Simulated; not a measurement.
# TiSi2: response to strain, part 2 of 2

Aim: deform TiSi2 (equal xx and yy strain of -3 %) and compute stress, forces and field gradients with LAPW, PAW and all-electron datasets made for the crystal.

DFT PBE; a database cell (COD). «Crystal datasets» are all-electron PAW datasets made for this crystal. Earlier steps stand in the parts before.

**5. Datasets made for this crystal**

Contents of input.yaml:

```yaml
crystal:
  lattice:
    - [0.0, 3.99446, 4.2615]
    - [2.314905, 0.0, 4.2615]
    - [2.314905, 3.99446, 0.0]
  atoms:
    - { symbol: Ti, position: [0.75, 0.75, 0.75] }
    - { symbol: Ti, position: [0.5, 0.5, 0.5] }
    - { symbol: Si, position: [0.083, 0.417, 0.083] }
    - { symbol: Si, position: [0.417, 0.083, 0.417] }
    - { symbol: Si, position: [0.167, 0.833, 0.167] }
    - { symbol: Si, position: [0.833, 0.167, 0.833] }
kpoints:
  mp_grid: { grid: [8, 8, 8] }
scf:
  occupations: { method: fermi_dirac, width: 0.08 }
hamiltonian:
  xc: pbe
  pseudopotentials: { kind: all_electron, datasets: crystal }
output:
  forces: true
  stress: true
  eigenvalues: true
  efg: { contact_densities: true }
```

Started as:

```
$ dft run input.yaml --threads 2 --pin off --max-ram 6144MiB --backend cpu --events-out ev --progress --plain --runs-dir out
```

Output:

```text
hamiltonian.pseudopotentials.datasets: crystal makes datasets for this crystal and solves the spheres of its atoms anew in each pass: cutoff 280.0 eV, the density's 1120.0 eV; for an error of 0.50 meV an atom under PBE, 3.0 meV for the cell; an energy difference from a run of another recipe may be off by several times the error for the cell, under r2SCAN by more, where some 0.1 meV an atom stays at smaller errors; Si in spheres of 1.138 Å, 4 of its electrons in bands, 8 on its site; Ti in spheres of 1.376 Å, 4 of its electrons in bands, 8 on its site; only band paths and densities of states list, in semicore columns, the levels of the semicore shells that are solved separately: 2s of Si, 2p of Si, 3s of Ti, 3p of Ti
Engine: dft
Pseudopotentials: kind: all_electron
Pseudopotential: Ti, paw, valence charge 12, recommended cutoff 280 eV (normal), Koelling and Harmon's equation, gaussian nucleus
Pseudopotential: Si, paw, valence charge 12, recommended cutoff 280 eV (normal), Koelling and Harmon's equation, gaussian nucleus
Functional definition: PBE
  parameter kappa = 0.804
  parameter beta = 0.06672455060314922
  exchange = pbe_x(kappa = kappa, mu = beta*pi^2/3)
  correlation = pbe_c(beta = beta)
Crystal: 6 atoms, lattice volume = 78.810 Å³
Basis set: ecut = 280 eV, 839 PW (Γ), exchange–correlation on 64×54×54 points (8 copies of the dense FFT grid, shifted against one another)
Bands: 18, of which v1, the nominal top of the filled ones, is band 12 counted from 1 (11 counted from 0)
Symmetry: 8 space group operations
Space group: Fddd (ITA 70), of the structure as read, at distance tolerance 4.3e-5 Å
k-points: 95 of 512
Non-local potential: Ti, projectors of the file, l = 0: 1, l = 1: 1, l = 2: 2
Non-local potential: Si, projectors of the file, l = 0: 1, l = 1: 1
PAW form: soft (Blöchl's): semilocal exchange-correlation on the pseudo side does not see the compensation charge
PAW one-centre angular grid: Ti, 590 points (default); XC on its mesh's 1951 points in the sphere
PAW one-centre angular grid: Si, 110 points (default); XC on its mesh's 1937 points in the sphere
Initial density: superposition of atomic densities (neutral atoms: chi_scale 0, normalization atom)
Initial wavefunctions: pseudopotential atomic-orbital guess
Functional: x = pbe(κ = 0.804, μ = 0.2195149727645171), c = pbe(β = 0.06672455060314922)
iter 1 solved again at ethr=4.82e-3 eV; its pass at ethr=1.00e-1 eV (dr2=1.16e0 eV) is discarded
SCF iter   1: F=—  HF=-78039.168397 eV  |F-HF|=—  |Δ(HF+E_count)|=         —  Δρ=3.78e-2  dr2=1.08e0  ethr=4.82e-3  ⟨swp⟩=3.9  Hψ=11945  notcnv=0
preconditioner: auto → Kerker (q_TF=auto, 2.238 Å⁻¹)  [metal: Δε(μ)=0.043 eV  Ē_g=6.797 eV  σ=0.080 eV  W_gap=0.13  n_scr=16 (ndim 8)  ℏωp=20.5 eV  f_vac=0.000  D(μ)=1.89/eV (n_scr^D=12)]
SCF iter   2: F=—  HF=-78038.978761 eV  |F-HF|=—  |Δ(HF+E_count)|=   1.90e-1  Δρ=2.14e-2  dr2=4.31e-1  ethr=4.51e-3  ⟨swp⟩=2.1  Hψ=3432  notcnv=0
SCF iter   3: F=—  HF=-78038.835269 eV  |F-HF|=—  |Δ(HF+E_count)|=   1.43e-1  Δρ=8.00e-3  dr2=4.59e-2  ethr=1.79e-3  ⟨swp⟩=2.9  Hψ=3613  notcnv=0  defer=2
SCF iter   4: F=—  HF=-78038.829729 eV  |F-HF|=—  |Δ(HF+E_count)|=   5.54e-3  Δρ=2.62e-3  dr2=4.59e-3  ethr=1.91e-4  ⟨swp⟩=3.6  Hψ=5321  notcnv=0  defer=11
SCF iter   5: F=—  HF=-78038.828424 eV  |F-HF|=—  |Δ(HF+E_count)|=   1.30e-3  Δρ=1.09e-3  dr2=1.59e-3  ethr=1.91e-5  ⟨swp⟩=3.1  Hψ=3486  notcnv=0  defer=5
iter 6 solved again at ethr=4.84e-7 eV; its pass at ethr=6.63e-6 eV (dr2=1.16e-4 eV) is discarded
SCF iter   6: F=—  HF=-78038.828123 eV  |F-HF|=—  |Δ(HF+E_count)|=   3.01e-4  Δρ=2.63e-4  dr2=7.37e-5  ethr=4.84e-7  ⟨swp⟩=3.7  Hψ=7463  notcnv=0  defer=1
eigensolver tolerance schedule: the retry pair's looser diagonalisation over-reported the residual by 0.58 of it (diagonalisation noise at 0.65 of the residual, at the tolerance the schedule requests for it); recorded, not acted on — ethr = c·dr2/N_el stays at c = 1.0e-1
SCF iter   7: F=—  HF=-78038.828106 eV  |F-HF|=—  |Δ(HF+E_count)|=   1.64e-5  Δρ=9.48e-5  dr2=1.18e-5  ethr=3.07e-7  ⟨swp⟩=4.0  Hψ=3976  notcnv=0  defer=1
SCF iter   8: F=—  HF=-78038.828104 eV  |F-HF|=—  |Δ(HF+E_count)|=   2.53e-6  Δρ=2.65e-5  dr2=9.14e-7  ethr=4.92e-8  ⟨swp⟩=2.5  Hψ=3001  notcnv=0  defer=1
SCF iter   9: F=—  HF=-78038.828104 eV  |F-HF|=—  |Δ(HF+E_count)|=   9.18e-8  Δρ=1.18e-5  dr2=2.32e-7  ethr=3.81e-9  ⟨swp⟩=3.9  Hψ=4145  notcnv=0
SCF iter  10: F=-78038.828104 eV  HF=-78038.828104 eV  |F-HF|=4.57e-8  |Δ(HF+E_count)|=   3.97e-8  Δρ=5.78e-6  dr2=5.66e-8  ethr=9.67e-10  ⟨swp⟩=2.0  Hψ=2930  notcnv=0
SCF 1 converged in 10 iterations: F = -78038.828104 eV  dr2 = 5.66e-8
  Residual-converged pass: ⟨swp⟩=4.4  Hψ=5042  notcnv=0  max |occ|·‖R‖ = 6.6e-6 eV (tolerance 6.7e-6 eV)  dr2=4.36e-8  dr2_onsite=1.12e-8  max |Δocc| = 6.7e-9
SCF converged after 10 iterations
Free energy (F): -78038.828104 eV
Harris-Foulkes:  -78038.828104 eV  (|F-HF|=4.57e-8)
Internal energy: -78038.784118 eV  (E = F + TS)
E sigma→0 (E₀):  -78038.806111 eV
Entropy (-TS):   -0.043986 eV (-7.331 meV/atom)
Past the cutoff: the bands carry plane waves up to 1.75 times it, of which those up to 1.5 times it add -0.000121 eV an atom, each by itself; the spheres take 0.000037 eV an atom off the energy for waves past 1.75 times it
By the cutoff:   a pressure is off by up to 0.005 GPa (1.2 times the spheres' own share and the shells' term, over an atom's volume, and 0.004 GPa: a bound that held against runs at twice the plane waves)
Past the cutoffs: a stress includes 0.0033 GPa for waves and charges beyond them, in addition to the slope of what the spheres take
In the spheres:  the bands' charges fall short by 3.1e-7 e at most (sound up to 1e-3), those of shells solved beside the bands by 2.7e-6 e (sound up to 5e-4)
Fermi energy:    15.049164 eV
--- Per-component energies (eV) ---
  The terms above E_closure are by the made datasets' own strengths, without shells solved beside the bands.
--- Forces (eV/Å), atoms counted from 1 ---
  atom   1  Ti     0.00000000     0.00000000     0.00000000
  atom   2  Ti     0.00000000     0.00000000     0.00000000
  atom   3  Si     0.00000000     0.26987621     0.00000000
  atom   4  Si     0.00000000    -0.26987621     0.00000000
  atom   5  Si     0.00000000    -0.26987621     0.00000000
  atom   6  Si     0.00000000     0.26987621     0.00000000
  max |Σ_I F_I| component: 0.00e0 eV/Å
--- Stress (GPa, compression-positive) ---
       15.905542       0.000000       0.000000
        0.000000      14.979587       0.000000
        0.000000       0.000000       5.652020
  P = ⅓ Tr σ = 12.1790 GPa (121.790 kbar)
  It holds what live shells' own plane waves past their cutoff add
--- PAW observables at the nuclei: V_zz in 10²¹ V/m², potentials from the cell's mean, atoms counted from 1 ---
  atom   1  Ti V_zz =    -1.049936   η = 0.4914   by run symmetry: allowed
            electrostatic potential = -2533.134030 V   contact ρ = 56830.153963 e/Å³
  atom   2  Ti V_zz =    -1.049936   η = 0.4914   by run symmetry: allowed
            electrostatic potential = -2533.134030 V   contact ρ = 56830.153963 e/Å³
  atom   3  Si V_zz =    -2.951364   η = 0.4218   by run symmetry: allowed
            electrostatic potential = -1365.649042 V   contact ρ = 12821.243289 e/Å³
  atom   4  Si V_zz =    -2.951364   η = 0.4218   by run symmetry: allowed
            electrostatic potential = -1365.649042 V   contact ρ = 12821.243289 e/Å³
  atom   5  Si V_zz =    -2.951364   η = 0.4218   by run symmetry: allowed
            electrostatic potential = -1365.649042 V   contact ρ = 12821.243289 e/Å³
  atom   6  Si V_zz =    -2.951364   η = 0.4218   by run symmetry: allowed
            electrostatic potential = -1365.649042 V   contact ρ = 12821.243289 e/Å³
--- Band table (eV; the first three rows and the last of 95) ---
  k-point 0: bands = ["2.0470", "7.8166", "9.3485", "9.5892", "9.9220", "10.9540", "11.4251", "12.1172", "12.5539", "13.2482", "13.4251", "13.6047", "14.0260", "17.1311", "18.4544", "18.6393"]
  k-point 1: bands = ["2.2243", "7.6682", "8.6238", "9.3049", "10.2566", "11.1500", "11.5266", "12.2329", "12.6675", "13.1288", "13.6620", "13.7913", "14.0113", "16.9448", "18.2992", "18.3795"]
  k-point 2: bands = ["2.7397", "7.2378", "7.5319", "9.1410", "10.0915", "10.9578", "11.9012", "12.1896", "13.2438", "13.6183", "13.7994", "14.0522", "14.6405", "16.4742", "17.8952", "17.9214"]
  k-point 94: bands = ["3.9982", "3.9982", "9.8203", "9.8203", "10.3970", "10.3970", "11.8150", "11.8150", "13.5202", "13.5202", "13.9469", "13.9469", "15.5978", "15.5978", "18.5408", "18.5408"]
```

It took 17 s on 2 threads of Arm Neoverse V2, shared host; peak memory 0.94 GiB.

This run gives: pressure 12.18 GPa; no gap; largest force 0.270 eV/Å; Vzz Ti1 -1.05 (η = 0.49), Si3 -2.95 (η = 0.42) (10²¹ V/m²).

**6. Side by side**

Stress (GPa, compression positive):

| method | xx | yy | zz | yz | xz | xy |
| --- | --- | --- | --- | --- | --- | --- |
| LAPW | 15.91 | 14.98 | 5.65 | 0.00 | 0.00 | 0.00 |
| PAW | 15.91 | 15.00 | 5.67 | 0.00 | 0.00 | 0.00 |
| crystal datasets | 15.91 | 14.98 | 5.65 | 0.00 | 0.00 | 0.00 |

Forces (eV/Å):

```
atom  LAPW x  LAPW y  LAPW z  PAW x   PAW y  PAW z  crystal datasets x  crystal datasets y  crystal datasets z
 Ti1   0.000   0.000   0.000  0.000   0.000  0.000               0.000               0.000               0.000
 Ti2   0.000   0.000   0.000  0.000   0.000  0.000               0.000               0.000               0.000
 Si3   0.000   0.270   0.000  0.000   0.270  0.000               0.000               0.270               0.000
 Si4   0.000  -0.270   0.000  0.000  -0.270  0.000               0.000              -0.270               0.000
 Si5   0.000  -0.270   0.000  0.000  -0.270  0.000               0.000              -0.270               0.000
 Si6   0.000   0.270   0.000  0.000   0.270  0.000               0.000               0.270               0.000
```

| method | pressure (GPa) | largest force (eV/Å) | Vzz Ti1 (10²¹ V/m²) | Vzz Si3 (10²¹ V/m²) | SCF cycles, all passes |
| --- | --- | --- | --- | --- | --- |
| LAPW | 12.18 | 0.270 | – | – | 8 |
| PAW | 12.19 | 0.270 | -1.05 | -2.95 | 6 |
| crystal datasets | 12.18 | 0.270 | -1.05 | -2.95 | 10 |

**7. Results**

This closing draws on all 2 parts.

| quantity | value |
| --- | --- |
| pressure | LAPW 12.18, PAW 12.19, crystal datasets 12.18 GPa |
| largest shear or deviatoric stress (LAPW) | 6.53 GPa |

In words: The largest part of the stress beyond the pressure is 6.53 GPa in size, in the zz component; the atoms are carried along and not relaxed. No run of the undeformed cell stands beside it, so the pressure holds what the given cell had before the change. PAW: stress within 0.02 GPa of LAPW, forces within 1 meV/Å. Crystal datasets: stress within 0.01 GPa of LAPW, forces within 1 meV/Å.
